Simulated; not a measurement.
**MnO: response to strain**

Aim: deform MnO (equal xx and yy strain of +3 %) and compute stress, forces and field gradients with LAPW, PAW and all-electron datasets made for the crystal.

Method: DFT PBEsol, scalar-relativistic.

## Step 1: The system as given

The structure is hexagonal, space group P6_3mc (No. 186). The conventional cell has a = 3.372 Å, b = 3.372 Å, c = 5.386 Å, α = 90.00°, β = 90.00°, γ = 120.00°. Mn (site symmetry 3m) is surrounded by 4 O at 1.96 to 2.08 Å. Around O (site symmetry 3m) lie 4 Mn at 1.96 to 2.08 Å.

As a file:

```xyz
4
Lattice="3.3717 0.0000 0.0000 -1.6859 2.9200 0.0000 0.0000 0.0000 5.3855" Properties=species:S:1:pos:R:3 pbc="T T T"
Mn    0.0000    1.9467    0.0590
Mn    1.6859    0.9733    2.7518
O     0.0000    1.9467    2.0221
O     1.6859    0.9733    4.7148
```

Atoms are numbered in the order of the input: Mn1, Mn2, O3, O4.

## Step 2: The deformed structure

Space group P6_3mc before, P6_3mc after.

## Step 3: All-electron LAPW

Contents of input.yaml:

```yaml
crystal:
  lattice:
    - [3.4728519572, 0.0, 0.0]
    - [-1.7364259785, 3.0075780185, 0.0]
    - [0.0, 0.0, 5.3855]
  atoms:
    - { symbol: Mn, position: [0.3333333333, 0.6666666667, 0.01096], spin: 4.0 }
    - { symbol: Mn, position: [0.6666666667, 0.3333333333, 0.51096], spin: 4.0 }
    - { symbol: O, position: [0.3333333333, 0.6666666667, 0.37547] }
    - { symbol: O, position: [0.6666666667, 0.3333333333, 0.87547] }
magnetization:
  spin_polarized: true
kpoints:
  mp_grid: { grid: [14, 14, 8] }
  band_path:
    path:
      - [0.0, 0.0, 0.0]
      - [0.5, 0.0, 0.0]
      - [0.3333333333, 0.3333333333, 0.0]
      - [0.0, 0.0, 0.0]
      - [0.0, 0.0, 0.5]
      - [0.5, 0.0, 0.5]
      - [0.3333333333, 0.3333333333, 0.5]
      - [0.0, 0.0, 0.5]
      - [0.5, 0.0, 0.5]
    npoints: 5
scf:
  occupations: { method: fermi_dirac, width: 0.05 }
hamiltonian:
  xc: pbesol
  pseudopotentials: { kind: all_electron, lapw: { basis_error: 0.0005 } }
output:
  forces: true
  stress: true
  eigenvalues: true
```

Run with:

```bash
> dft run input.yaml --threads 1 --pin off --max-ram 6144MiB --backend cpu --events-out ev --progress --plain --runs-dir out
```

The program printed, shortened:

```text
LAPW: plane waves up to 10.941 Å⁻¹, error target 5.0e-4 eV per atom; small_component_spin mean_spin; O in spheres of 0.894 Å, 8 of its electrons in bands, Dirac shells []; Mn in spheres of 1.069 Å, 21 of its electrons in bands, Dirac shells []
[...]
Pseudopotentials: kind: all_electron
Pseudopotential: Mn, LAPW, valence charge 21, Koelling and Harmon's equation, gaussian nucleus
Pseudopotential: O, LAPW, valence charge 8, Koelling and Harmon's equation, gaussian nucleus
Functional definition: PBEsol
[...]
Crystal: 4 atoms, lattice volume = 56.251 Å³
Basis set: ecut = 456.0988923206811 eV, 1243 PW (Γ), exchange–correlation at level 2
Bands: 40, of which v1, the nominal top of the filled ones, is band 29 counted from 1 (28 counted from 0)
Symmetry: 12 space group operations
Space group: P63mc (ITA 186), of the structure as read, at distance tolerance 3.8e-5 Å
Magnetic group: BNS 186.203 (UNI 1433), of the structure as read, at distance tolerance 3.8e-5 Å
k-points: 120 of 1568 (time reversal used)
[...]
Starting moments: Σ|m| = 8 μB on 2 of 4 sites
[...]
SCF iter   1: F=—  HF=-67081.837642 eV  |F-HF|=—  |Δ(HF+E_count)|=         —  Δρ=5.91e-2 (↑5.85e-2 ↓5.91e-2)  dr2=6.88e0  dr2_m=6.12e-1  M=10.000 μB ∫|m|=10.000 μB  β_m=0.30  ethr=1.19e-2  ⟨swp⟩=2.0  Hψ=56653  notcnv=0
[...]
spin=Collinear: Resta preconditioning applied to the charge; magnetization (m = ρ↑ − ρ↓) channel mixes plain (no charge-response kernel on spin).
[...]
the basis was enlarged: its passes take 1016.7 KiB over the memory plan, 2 of 2 planned eigensolver slots
[...]
SCF iter  12: F=-67078.908395 eV  HF=-67078.908395 eV  |F-HF|=8.00e-10  |Δ(HF+E_count)|=   7.45e-8  Δρ=1.47e-6 (↑1.25e-6 ↓1.47e-6)  dr2=5.47e-9  dr2_m=8.84e-11  M=9.996 μB ∫|m|=9.996 μB  ethr=1.45e-10  ⟨swp⟩=2.9  Hψ=27522  notcnv=0
[...]
WARN: an SCF from antiferromagnetic starting moments (-4.16, 4.16, 0.00, 0.00 Bohr magnetons, atom by atom) was not made, by what the run has read of turns of its moments that order reads lower: the deck asks for what bars it, or types moments that do (magnetization.spin_polarized, in the [...]
NSCF: frozen V_eff on 41 k-points
SCF converged after 12 iterations
Magnetization: 9.9958 μB (33.9979 up, 24.0021 down)
Absolute magnetization: 9.9961 μB (∫|ρ↑−ρ↓|)
Spin contamination: 0.0134 ħ² per cell (⟨S²⟩ above its minimum at these occupations)
Per-site moments (μB) at R_I (Å): [(4.221416548192593, 1.069428689621819), (4.221416548192593, 1.069428689621819), (0.20487325677787727, 0.8936398861261795), (0.20487325677787727, 0.8936398861261795)]
Free energy (F): -67078.908395 eV
[...]
E sigma→0 (E₀):  -67078.907255 eV
Entropy (-TS):   -0.002280 eV (-0.570 meV/atom)
Fermi energy:    9.792105 eV
[...]
--- Forces (eV/Å), atoms counted from 1 ---
  atom   1  Mn     0.00000000    -0.00000000    -0.71266720
  atom   2  Mn     0.00000000     0.00000000    -0.71266720
  atom   3  O     -0.00000000     0.00000000     0.71265992
  atom   4  O     -0.00000000    -0.00000000     0.71265992
[...]
--- Stress (GPa, compression-positive) ---
       -8.367305       0.000000       0.000000
        0.000000      -8.367305       0.000000
        0.000000       0.000000       1.086281
  P = ⅓ Tr σ = -5.2161 GPa (-52.161 kbar)
--- Band table (eV; the first three rows and the last of 240) ---
[...]
```

Caution: the run may have ended on a state that is not the lowest.

Run time: 4.7 min. Hardware: 1 thread of Intel Xeon 6975P-C (Granite Rapids), shared host; peak memory 1.3 GiB.

In short: pressure -5.22 GPa; no gap; largest force 0.713 eV/Å; spin moments Mn1 4.22, O3 0.20 μB.

## Step 4: Frozen-core PAW

Contents of input.yaml:

```yaml
crystal:
  lattice:
    - [3.4728519572, 0.0, 0.0]
    - [-1.7364259785, 3.0075780185, 0.0]
    - [0.0, 0.0, 5.3855]
  atoms:
    - { symbol: Mn, position: [0.3333333333, 0.6666666667, 0.01096], spin: 4.0 }
    - { symbol: Mn, position: [0.6666666667, 0.3333333333, 0.51096], spin: 4.0 }
    - { symbol: O, position: [0.3333333333, 0.6666666667, 0.37547] }
    - { symbol: O, position: [0.6666666667, 0.3333333333, 0.87547] }
magnetization:
  spin_polarized: true
kpoints:
  mp_grid: { grid: [14, 14, 8] }
scf:
  occupations: { method: fermi_dirac, width: 0.05 }
hamiltonian:
  xc: pbesol
  pseudopotentials: { kind: paw }
output:
  forces: true
  stress: true
  eigenvalues: true
  efg: { contact_densities: true }
```

Run with:

```bash
> dft run input.yaml --threads 1 --pin off --max-ram 6144MiB --backend cpu --events-out ev --progress --plain --runs-dir out
```

The program printed:

```text
Engine: dft
Pseudopotentials: kind: paw
Pseudopotential: Mn, paw, valence charge 15, recommended cutoff 420 eV (normal)
Pseudopotential: O, paw, valence charge 6, recommended cutoff 420 eV (normal)
[... 1 set-up line as earlier in the session ...]
  exchange = pbesol_x
  correlation = pbesol_c
Crystal: 4 atoms, lattice volume = 56.251 Å³
Basis set: ecut = 420 eV, 1091 PW (Γ), exchange–correlation on 48×48×72 points (8 copies of the dense FFT grid, shifted against one another)
Bands: 30, of which v1, the nominal top of the filled ones, is band 21 counted from 1 (20 counted from 0)
[... 2 set-up lines as earlier in the session ...]
Magnetic group: BNS 186.203 (UNI 1433), of the structure as read, at distance tolerance 3.8e-5 Å
k-points: 120 of 1568 (time reversal used)
Non-local potential: Mn, projectors of the file, l = 0: 3, l = 1: 2, l = 2: 3, l = 3: 1
Non-local potential: O, projectors of the file, l = 0: 2, l = 1: 2, l = 2: 1
PAW form: soft (Blöchl's): semilocal exchange-correlation on the pseudo side does not see the compensation charge
PAW frozen core: Mn, regenerated for the run's functional, and the local potential with it (the file was generated under x = pbe(κ = 0.804, μ = 0.2195149727645171), c = pbe(β = 0.06672455060314922))
PAW frozen core: O, regenerated for the run's functional, and the local potential with it (the file was generated under x = pbe(κ = 0.804, μ = 0.2195149727645171), c = pbe(β = 0.06672455060314922))
PAW one-centre angular grid: Mn, 590 points (default); XC on 64 Gauss nodes
PAW one-centre angular grid: O, 110 points (default); XC on 64 Gauss nodes
Initial density: superposition of atomic densities (chi_scale 0.1, normalization cell, long waves kept (reshape's long-wave potential 0.00 eV rms))
Starting moments: Σ|m| = 8 μB on 2 of 4 sites
Initial wavefunctions: pseudopotential atomic-orbital guess
Functional: x = pbesol(κ = 0.804, μ = 0.12345679012345678), c = pbesol(β = 0.046)
SCF iter   1: F=—  HF=-8859.381557 eV  |F-HF|=—  |Δ(HF+E_count)|=         —  Δρ=1.35e-1 (↑1.35e-1 ↓5.66e-2)  dr2=1.07e1  dr2_m=2.63e0  M=9.838 μB ∫|m|=9.838 μB  β_m=0.30  ethr=3.10e-3  ⟨swp⟩=5.0  Hψ=24672  notcnv=0
Mixer restart at iter 1: flushing history
preconditioner: auto → Kerker (q_TF=auto, 2.599 Å⁻¹)  [metal: Δε(μ)=0.016 eV  Ē_g=9.260 eV  σ=0.050 eV  W_gap=0.08  n_scr=22 (ndim 8)  ℏωp=25.2 eV  f_vac=0.000  D(μ)=1.72/eV (n_scr^D=10)]
spin=Collinear: Kerker preconditioning applied to the charge; magnetization (m = ρ↑ − ρ↓) channel mixes plain (no charge-response kernel on spin).
SCF iter   2: F=—  HF=-8858.571951 eV  |F-HF|=—  |Δ(HF+E_count)|=   8.10e-1  Δρ=7.66e-2 (↑7.66e-2 ↓3.16e-2)  dr2=2.52e0  dr2_m=1.22e0  M=9.992 μB ∫|m|=9.992 μB  β_m=0.45  ethr=3.10e-3  ⟨swp⟩=2.9  Hψ=16790  notcnv=0  defer=356
preconditioner: auto → Resta (q_TF=auto, 2.599 Å⁻¹)  ε∞=7.9  [insulator: Δε(μ)=0.113 eV  Ē_g=9.628 eV  σ=0.050 eV  W_gap=0.51  n_scr=22 (ndim 8)  ℏωp=25.2 eV  f_vac=0.000  D(μ)=0.17/eV (n_scr^D=0)  ε∞_Penn≈7.9]
spin=Collinear: Resta preconditioning applied to the charge; magnetization (m = ρ↑ − ρ↓) channel mixes plain (no charge-response kernel on spin).
SCF iter   3: F=—  HF=-8858.410419 eV  |F-HF|=—  |Δ(HF+E_count)|=   1.62e-1  Δρ=1.77e-2 (↑1.77e-2 ↓1.38e-2)  dr2=3.71e-1  dr2_m=6.16e-2  M=9.989 μB ∫|m|=9.989 μB  β_m=0.53  ethr=3.10e-3  ⟨swp⟩=2.8  Hψ=13328  notcnv=0  defer=356
SCF iter   4: F=—  HF=-8858.359817 eV  |F-HF|=—  |Δ(HF+E_count)|=   5.06e-2  Δρ=6.05e-3 (↑6.05e-3 ↓5.09e-3)  dr2=6.01e-2  dr2_m=2.78e-3  M=9.993 μB ∫|m|=9.993 μB  β_m=0.75  ethr=8.84e-4  ⟨swp⟩=2.2  Hψ=10385  notcnv=0  defer=354
SCF iter   5: F=—  HF=-8858.368612 eV  |F-HF|=—  |Δ(HF+E_count)|=         —  Δρ=4.28e-3 (↑4.28e-3 ↓1.99e-3)  dr2=1.13e-2  dr2_m=1.25e-3  M=9.992 μB ∫|m|=9.992 μB  β_m=0.75  ethr=1.43e-4  ⟨swp⟩=2.0  Hψ=11978  notcnv=0  defer=354
Mixer restart at iter 5: flushing history
SCF iter   6: F=—  HF=-8858.370313 eV  |F-HF|=—  |Δ(HF+E_count)|=   1.70e-3  Δρ=1.61e-3 (↑1.61e-3 ↓7.76e-4)  dr2=2.58e-3  dr2_m=2.59e-4  M=9.996 μB ∫|m|=9.996 μB  β_m=0.70  ethr=2.69e-5  ⟨swp⟩=2.0  Hψ=13595  notcnv=0  defer=354
SCF iter   7: F=—  HF=-8858.370087 eV  |F-HF|=—  |Δ(HF+E_count)|=   2.26e-4  Δρ=8.19e-4 (↑8.19e-4 ↓5.86e-4)  dr2=8.35e-4  dr2_m=4.47e-5  M=9.995 μB ∫|m|=9.995 μB  β_m=0.83  ethr=6.15e-6  ⟨swp⟩=2.1  Hψ=13663  notcnv=0  defer=354
SCF iter   8: F=—  HF=-8858.370567 eV  |F-HF|=—  |Δ(HF+E_count)|=   4.80e-4  Δρ=2.62e-4 (↑2.62e-4 ↓2.17e-4)  dr2=1.25e-4  dr2_m=3.29e-6  M=9.995 μB ∫|m|=9.995 μB  β_m=0.92  ethr=1.99e-6  ⟨swp⟩=2.1  Hψ=10635  notcnv=0  defer=354
SCF iter   9: F=—  HF=-8858.370680 eV  |F-HF|=—  |Δ(HF+E_count)|=   1.13e-4  Δρ=7.67e-5 (↑7.67e-5 ↓7.24e-5)  dr2=1.12e-5  dr2_m=2.05e-7  M=9.996 μB ∫|m|=9.996 μB  β_m=0.83  ethr=2.99e-7  ⟨swp⟩=2.3  Hψ=10402  notcnv=0  defer=354
SCF iter  10: F=—  HF=-8858.370715 eV  |F-HF|=—  |Δ(HF+E_count)|=   3.47e-5  Δρ=3.88e-5 (↑3.88e-5 ↓2.06e-5)  dr2=1.19e-6  dr2_m=8.68e-8  M=9.996 μB ∫|m|=9.996 μB  β_m=0.92  ethr=2.66e-8  ⟨swp⟩=2.0  Hψ=10434  notcnv=0  defer=354
SCF iter  11: F=—  HF=-8858.370715 eV  |F-HF|=—  |Δ(HF+E_count)|=   4.98e-7  Δρ=6.12e-6 (↑4.30e-6 ↓6.12e-6)  dr2=7.35e-8  dr2_m=1.26e-9  M=9.996 μB ∫|m|=9.996 μB  β_m=0.96  ethr=2.82e-9  ⟨swp⟩=2.4  Hψ=10918  notcnv=0  defer=354
SCF iter  12: F=-8858.370715 eV  HF=-8858.370715 eV  |F-HF|=4.87e-9  |Δ(HF+E_count)|=   4.97e-8  Δρ=2.46e-6 (↑1.64e-6 ↓2.46e-6)  dr2=7.97e-9  dr2_m=1.70e-10  M=9.996 μB ∫|m|=9.996 μB  ethr=1.75e-10  ⟨swp⟩=4.8  Hψ=26293  notcnv=0
SCF 1 converged in 12 iterations: F = -8858.370715 eV  dr2 = 7.97e-9
WARN: an SCF from antiferromagnetic starting moments (-4.44, 4.44, 0.00, 0.00 Bohr magnetons, atom by atom) was not made, by what the run has read of turns of its moments that order reads lower: the deck asks for what bars it, or types moments that do (magnetization.spin_polarized, in the input reference, names some of the keys), or the run goes by scf.lower_state_search: light, the default, which as a rule tries one only behind a close that has lost an order of both signs, or on which an open d or half-filled 4f shell of a PAW file has lost a moment that was set nearer to Hund's than to what is left; or, under a Hubbard U, one that names an f shell that the input leaves bare beside given moments, or a larger moment for a shell of low spin that is given one. standard, with a start from the atoms, tries one behind each close (in a relaxation, ahead of its steps or at their end). To set out from that order, type those moments (crystal.atoms[].spin; where shells were raised to Hund's moment, beside crystal.symmetry.detect: false) under scf.lower_state_search: light. The bands of the close that named these starting moments, or of the one ahead of a search that led to it (under cold or Methfessel-Paxton smearing those of the Gaussian ahead of it) read a cost of -593.72 meV for the turn to them, carried on from a small turn (-593.72 by the pairs of d shells alone)
SCF converged after 12 iterations
Magnetization: 9.9957 μB (25.9978 up, 16.0022 down)
Absolute magnetization: 9.9957 μB (∫|ρ↑−ρ↓|, with the PAW one-centre terms)
Spin contamination: 0.0136 ħ² per cell (⟨S²⟩ above its minimum at these occupations)
Per-site moments (μB) at R_I (Å): [(3.8408809354819615, 0.8097657995625), (3.840880935481958, 0.8097657995624999), (0.20473399462027198, 0.8097657995625), (0.2047339946202709, 0.8097657995624999)]
Free energy (F): -8858.370715 eV
Harris-Foulkes:  -8858.370715 eV  (|F-HF|=4.87e-9)
Internal energy: -8858.368425 eV  (E = F + TS)
E sigma→0 (E₀):  -8858.369570 eV
Entropy (-TS):   -0.002290 eV (-0.573 meV/atom)
Fermi energy:    9.637362 eV
--- Per-component energies (eV) ---
  E_band       = -647.933897
  E_kinetic    = 942.524458
  E_local      = -5351.536953  (includes V_loc(G=0)·N_el)
  E_nonlocal   = 606.255200
  E_hartree    = 2153.507102
  E_xc         = -363.346686
  E_vxc        = -466.411910  (∫ρ·V_xc dr)
  E_paw        = -2858.569417  (= ΣΔE_a)
  E_vpaw       = -685.782563  (= ΣTr[D̂ρ^β])
  E_aug_tail   = 0.004813  (compensation charges beyond the density's cutoff)
  E_ewald      = -3987.616819
  E_core_change = 0.409876  (= ΣΔE_core)
  E_smearing   = -0.002290  (= −TS)
  E_closure    = 0.000000  (closes the sum)
  Σ components = -8858.370715   (vs F -8858.370715, Δ=0.00e0)
--- Forces (eV/Å), atoms counted from 1 ---
  atom   1  Mn     0.00000000    -0.00000000    -0.71319588
  atom   2  Mn     0.00000000     0.00000000    -0.71319588
  atom   3  O     -0.00000000    -0.00000000     0.71319814
  atom   4  O     -0.00000000     0.00000000     0.71319814
  max |Σ_I F_I| component: 4.53e-6 eV/Å
--- Stress (GPa, compression-positive) ---
       -8.396165       0.000000       0.000000
        0.000000      -8.396165      -0.000000
        0.000000      -0.000000       1.075297
  P = ⅓ Tr σ = -5.2390 GPa (-52.390 kbar)
--- PAW observables at the nuclei: V_zz in 10²¹ V/m², potentials from the cell's mean, atoms counted from 1 ---
  atom   1  Mn V_zz =    -3.334913   η = 0.0000   by run symmetry: allowed
            electrostatic potential = -3028.049354 V   contact ρ = 87578.200419 e/Å³   contact ρ_s (e/Å³): all electrons -2.445618, valence +7.045911
  atom   2  Mn V_zz =    -3.334913   η = 0.0000   by run symmetry: allowed
            electrostatic potential = -3028.049354 V   contact ρ = 87578.200419 e/Å³   contact ρ_s (e/Å³): all electrons -2.445618, valence +7.045911
  atom   3  O  V_zz =    -0.146918   η = 0.0000   by run symmetry: allowed
            electrostatic potential = -622.257321 V   contact ρ = 2143.839509 e/Å³   contact ρ_s (e/Å³): all electrons +1.907327, valence +2.229530
  atom   4  O  V_zz =    -0.146918   η = 0.0000   by run symmetry: allowed
            electrostatic potential = -622.257321 V   contact ρ = 2143.839509 e/Å³   contact ρ_s (e/Å³): all electrons +1.907327, valence +2.229530
--- Band table (eV; the first three rows and the last of 240) ---
  k-point 0 ↑: bands = ["-71.8044", "-71.8018", "-40.6953", "-40.6953", "-40.6897", "-40.6897", "-40.6844", "-40.6523", "-9.8871", "-9.3881", "2.9415", "3.6001", "3.7619", "3.7619", "4.1028", "4.1028", "6.5839", "6.5839", "7.0314", "7.1112", "7.1112", "8.0960", "8.5344", "8.5344", "9.5777", "9.5777", "9.7148", "13.0648", "15.3114", "20.4342"]
  k-point 1 ↑: bands = ["-71.8043", "-71.8019", "-40.6951", "-40.6951", "-40.6899", "-40.6899", "-40.6832", "-40.6535", "-9.8676", "-9.4064", "2.9177", "3.5214", "3.7687", "3.7687", "4.0823", "4.0823", "6.6120", "6.6120", "7.1058", "7.1058", "7.1528", "8.1919", "8.5670", "8.5670", "9.5364", "9.5364", "9.7442", "12.7957", "15.5894", "20.4198"]
  k-point 2 ↑: bands = ["-71.8041", "-71.8022", "-40.6945", "-40.6945", "-40.6905", "-40.6905", "-40.6797", "-40.6570", "-9.8123", "-9.4589", "2.8762", "3.3303", "3.7907", "3.7907", "4.0284", "4.0284", "6.6896", "6.6896", "7.0794", "7.0794", "7.4678", "8.3720", "8.6669", "8.6669", "9.4185", "9.4185", "9.8842", "12.2022", "16.2250", "20.2514"]
  k-point 119 ↓: bands = ["-67.0197", "-67.0197", "-36.0101", "-36.0101", "-35.9975", "-35.9975", "-35.9796", "-35.9796", "-8.9230", "-8.9230", "3.9578", "3.9578", "4.4710", "4.4710", "5.3563", "5.3563", "10.4330", "10.4330", "11.2602", "11.2602", "11.6297", "11.6297", "11.8750", "11.8750", "12.2261", "12.2261", "16.4883", "16.4883", "17.1472", "17.1472"]
```

Caution: the run may have ended on a state that is not the lowest.

Wall time 23 s (1 thread of Intel Xeon 6975P-C (Granite Rapids), shared host); peak memory 0.71 GiB.

Result: pressure -5.24 GPa; no gap; largest force 0.713 eV/Å; spin moments Mn1 3.84, O3 0.20 μB; Vzz Mn1 -3.33 (η = 0.00), O3 -0.15 (η = 0.00) (10²¹ V/m²).

(Continued in part 2 of 2.)
